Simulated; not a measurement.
**C2H6BNSe: reading failed and doubtful runs**

Aim: try 3 inputs for C2H6BNSe as typed, read how each ends, and find what has to change.

The runs use an electronic-structure code, Gaussian basis; the settings change from run to run.

## Step 1: The relaxed structure

The structure was relaxed beforehand with PBE0-D4 in a triple-zeta def2 set.

SMILES `CBC(N)=[Se]`, 11 atoms, charge 0, spin multiplicity 1.

Atoms are counted from 1 here; the program's logs count them from 0.

Bond lengths: C1–B2 1.576 Å, C1–H6 1.093 Å, C1–H7 1.098 Å, C1–H8 1.092 Å, B2–C3 1.534 Å, B2–H9 1.200 Å, C3–N4 1.308 Å, C3–Se5 1.808 Å, N4–H10 1.007 Å, N4–H11 1.010 Å. Angles: B2–C1–H6 111.4°, B2–C1–H7 108.8°, B2–C1–H8 113.8°, H6–C1–H7 106.2°, H6–C1–H8 108.5°, H7–C1–H8 107.8°, C1–B2–C3 122.1°, C1–B2–H9 120.9°, C3–B2–H9 116.0°, B2–C3–N4 140.4°, B2–C3–Se5 89.4°, N4–C3–Se5 130.1°, C3–N4–H10 120.7°, C3–N4–H11 121.1°, H10–N4–H11 118.2°.

## Step 2: Attempt 1

The input, in.yaml:

```yaml
crystal:
  periodic: [false, false, false]
  atoms:
    - {symbol: C, position_ang: [-1.284540, 0.754372, 0.805116]}
    - {symbol: B, position_ang: [0.168216, 0.774374, 0.195619]}
    - {symbol: C, position_ang: [0.696173, -0.362484, -0.688600]}
    - {symbol: N, position_ang: [1.215841, -1.558966, -0.589233]}
    - {symbol: Se, position_ang: [0.289695, 0.613394, -2.154892]}
    - {symbol: H, position_ang: [-1.734059, 1.750198, 0.797302]}
    - {symbol: H, position_ang: [-1.220921, 0.455447, 1.860000]}
    - {symbol: H, position_ang: [-1.964742, 0.063772, 0.302226]}
    - {symbol: H, position_ang: [0.982916, 1.571802, 0.570035]}
    - {symbol: H, position_ang: [1.384141, -1.973289, 0.313522]}
    - {symbol: H, position_ang: [-1.234540, 0.754372, 0.805116]}
basis:
  gaussian: {orbitals: def2-TZVPD}
magnetization: {spin_polarized: true, initial_magnetization: 2}
hamiltonian: {xc: {name: PBE}, dispersion: d4}
```

Run with:

```sh
$ dft run in.yaml --threads 4 --pin off --events-out ev --progress --plain --max-ram 10444MiB
```

Output:

```text
Functional definition: PBE
  name "PBE"
  cite "Perdew, Burke & Ernzerhof, Phys. Rev. Lett. 77, 3865 (1996) doi:10.1103/PhysRevLett.77.3865"
  parent pbe
  parameter kappa = 0.804
  parameter beta = 0.06672455060314922
  exchange = pbe_x(kappa = kappa, mu = beta*pi^2/3)
  correlation = pbe_c(beta = beta)
1421 factors; their error is unknown
mean field evaluation 1: about -68264.5135 eV, gradient 1.3e2 eV
mean field evaluation 2: about -67828.9559 eV, gradient 2.4e2 eV
mean field evaluation 4: about -68272.1125 eV, gradient 9.3e1 eV
mean field evaluation 8: about -68326.2917 eV, gradient 8.3e0 eV
mean field evaluation 16: about -68327.0094 eV, gradient 9.6e-1 eV
mean field evaluation 32: about -68327.4158 eV, gradient 4.9e-5 eV
mean field evaluation 64: about -68327.3773 eV, gradient 2.6e0 eV
mean field evaluation 96: about -68326.0063 eV, gradient 2.5e0 eV
mean field evaluation 128: about -68326.6088 eV, gradient 8.2e0 eV
mean field evaluation 160: about -68326.3891 eV, gradient 6.0e-1 eV
mean field -68327.42084281 eV, -2510.9864019840 hartree, gradient 3.6e-6 eV, S^2 2.005253; 14 other end points of the search recorded, 0 dependent functions left out
reference -68327.42091067 eV, -2510.9864044780 hartree; 33, 31 occupied and 226, 228 virtual orbitals, 1421 factors
Total energy: -68327.67763218 eV, -2510.9958388191 hartree
```

Run time: 45 s. Hardware: 4 threads of Arm Neoverse V2, shared host; peak memory 1.1 GiB.

Diagnosis: It ended without an error, which proves nothing about the input. One atom was put on top of another. The shortest distance is 0.05 Å (C1–H11), against 1.01 Å in the relaxed molecule. It also asks for charge 0 and multiplicity 3, another species or state than the molecule above. Its energy is no property of the relaxed molecule. To mend it, restore the atom's position, and set charge and spin to those of the species named.

## Step 3: Attempt 2

The input, in.yaml:

```yaml
crystal:
  periodic: [false, false, false]
  atoms:
    - {symbol: C, position_ang: [-1.353887, 0.672124, 0.760468]}
    - {symbol: B, position_ang: [0.133359, 0.814081, 0.163083]}
    - {symbol: C, position_ang: [0.591334, -0.238356, -0.630348]}
    - {symbol: N, position_ang: [1.214875, -1.597192, -0.665254]}
    - {symbol: Se, position_ang: [0.135226, 0.693835, -2.141154]}
    - {symbol: H, position_ang: [-1.683793, 1.866778, 0.765951]}
    - {symbol: H, position_ang: [-1.267570, 0.538297, 1.880869]}
    - {symbol: H, position_ang: [-1.853091, -0.132347, 0.320179]}
    - {symbol: H, position_ang: [0.992429, 1.722889, 0.541380]}
    - {symbol: H, position_ang: [1.559937, -1.881298, 0.207524]}
    - {symbol: H, position_ang: [1.497400, -2.015359, -1.424391]}
basis:
  gaussian: {orbitals: cc-pVDZ, final_grid: {core_spheres: 5, valence_spheres: 4, degree: 11}}
hamiltonian: {xc: {name: CAM-B3LYP}, dispersion: d3bj}
relax: {f_tol: 0.001, max_steps: 2}
output: {forces: true}
```

The command is unchanged.

Output:

```text
Functional definition: CAM-B3LYP
  name "CAM-B3LYP"
  cite "Yanai, Tew & Handy, Chem. Phys. Lett. 393, 51 (2004) doi:10.1016/j.cplett.2004.06.011"
  cite "Iikura, Tsuneda, Yanai & Hirao, J. Chem. Phys. 115, 3540 (2001) doi:10.1063/1.1383587"
  cite "Becke, Phys. Rev. A 38, 3098 (1988) doi:10.1103/PhysRevA.38.3098"
  cite "Lee, Yang & Parr, Phys. Rev. B 37, 785 (1988) doi:10.1103/PhysRevB.37.785"
  cite "Vosko, Wilk & Nusair, Can. J. Phys. 58, 1200 (1980) doi:10.1139/p80-159"
  parameter alpha = 0.19
  parameter beta = 0.46
  parameter omega = 0.33/bohr
  parameter ac = 0.81
  # Exact exchange under (alpha + beta erf(omega r))/r, Becke's under what is left of 1/r.
  exchange = (1 - alpha - beta)*b88_x + beta*b88_x_sr(omega) + alpha*exact_x + beta*exact_x_lr(omega)
  correlation = (1 - ac)*vwn5_c + ac*lyp_c
1268 factors; integrals over basis functions are off by at most 3.0e-4 eV
406 factors; integrals over basis functions are off by at most 5.5e-7 eV
mean field evaluation 1: about -69679.4576 eV, gradient 5.2e1 eV
mean field evaluation 2: about -69677.1069 eV, gradient 5.9e1 eV
mean field evaluation 4: about -69685.7136 eV, gradient 3.8e0 eV
mean field evaluation 8: about -69685.7980 eV, gradient 1.3e-1 eV
mean field evaluation 16: about -69685.7981 eV, gradient 1.2e-4 eV
mean field -69685.79810680 eV, -2560.9058456944 hartree, gradient 4.8e-5 eV, S^2 0.000000; 0 other end points of the search recorded, 0 dependent functions left out
the calculation of the forces begins
reference -69685.79818026 eV, -2560.9058483939 hartree; 32, 32 occupied and 81, 81 virtual orbitals, 1268 factors
relax step   1: F+E_penalty+E_count = -69686.00840703 eV  Δ(F+E_penalty+E_count) = +0.000e0 eV  max|allowed force component| = 8.514e0 eV/Å  Δτ_max = 0.0000 Å  (30 SCF iters, accepted)
these checks for a lower state are left out or cut short: starts, cluster_reference, orbital_swaps, neighbouring_geometries, increment
1268 factors; integrals over basis functions are off by at most 4.2e-4 eV
406 factors; integrals over basis functions are off by at most 5.4e-7 eV
mean field -69687.67798425 eV, -2560.9749299165 hartree, gradient 2.5e-5 eV, S^2 0.000000; 0 other end points of the search recorded, 0 dependent functions left out
the calculation of the forces begins
reference -69687.67805190 eV, -2560.9749324027 hartree; 32, 32 occupied and 81, 81 virtual orbitals, 1268 factors
relax step   2: F+E_penalty+E_count = -69687.88661244 eV  Δ(F+E_penalty+E_count) = -1.878e0 eV  max|allowed force component| = 3.766e0 eV/Å  Δτ_max = 0.1815 Å  (34 SCF iters, accepted)
Error: geometry relaxation did not converge after 2 steps: max|allowed force component| = 3.77e0 eV/Å (threshold 1.0e-3). Raise `relax.max_steps` over both its present limit and 2, loosen `relax.f_tol`, or start from a geometry closer to equilibrium. Where this run's directory can be resumed (`checkpoint.write`), a resume goes on for up to `relax.max_steps` more
```

It took 3.4 s on 4 threads of Arm Neoverse V2, shared host.

Diagnosis: It stopped unconverged. The relaxation is allowed too few steps for its threshold. The start was also shaken off the relaxed geometry, so there is far to go. Cure: raise relax.max_steps.

## Step 4: Attempt 3

The input, in.yaml:

```yaml
crystal:
  periodic: [false, false, false]
  atoms:
    - {symbol: C, position_ang: [-1.284540, 0.754372, 0.805116]}
    - {symbol: B, position_ang: [0.168216, 0.774374, 0.195619]}
    - {symbol: C, position_ang: [0.696173, -0.362484, -0.688600]}
    - {symbol: N, position_ang: [1.215841, -1.558966, -0.589233]}
    - {symbol: Se, position_ang: [0.289695, 0.613394, -2.154892]}
    - {symbol: H, position_ang: [-1.734059, 1.750198, 0.797302]}
    - {symbol: H, position_ang: [-1.220921, 0.455447, 1.860000]}
    - {symbol: H, position_ang: [-1.964742, 0.063772, 0.302226]}
    - {symbol: H, position_ang: [0.982916, 1.571802, 0.570035]}
    - {symbol: H, position_ang: [1.384141, -1.973289, 0.313522]}
    - {symbol: H, position_ang: [1.467278, -2.088630, -1.411096]}
basis:
  gaussian: {orbitals: cc-pVTZ-PP, point_charges: [{charge: 0.50, position_ang: [5.468, -0.282, 0.514]}]}
hamiltonian: {xc: {name: PBE}, dispersion: d3bjatm}
output: {forces: true}
```

The command is unchanged.

Output:

```text
Functional definition: PBE
  name "PBE"
  cite "Perdew, Burke & Ernzerhof, Phys. Rev. Lett. 77, 3865 (1996) doi:10.1103/PhysRevLett.77.3865"
  parent pbe
  parameter kappa = 0.804
  parameter beta = 0.06672455060314922
  exchange = pbe_x(kappa = kappa, mu = beta*pi^2/3)
  correlation = pbe_c(beta = beta)
Error: <dir> the basis set cc-pVTZ-PP has no functions for C
```

Run time: 0.05 s. Hardware: 4 threads of Arm Neoverse V2, shared host.

**Diagnosis.** The program refused the input. The basis set is misnamed or doesn't suit the job. To mend it, name an orbital basis set that the library holds for every element here, and remove the point charge.

## Step 5: How the tries ended

```
attempt              level          ended                                                      cause    time
      1     PBE/def2-TZVPD      converged                         one atom was put on top of another    45 s
      2  CAM-B3LYP/cc-pVDZ  not converged  the relaxation is allowed too few steps for its threshold   3.4 s
      3     PBE/cc-pVTZ-PP        refused          the basis set is misnamed or doesn't suit the job  0.05 s
```

1 converged, 1 not converged, 1 refused. A refusal costs next to no computing time. The dangerous case is the input that converges on a wrong geometry, charge, spin, basis or grid: often only a look at the input shows it.
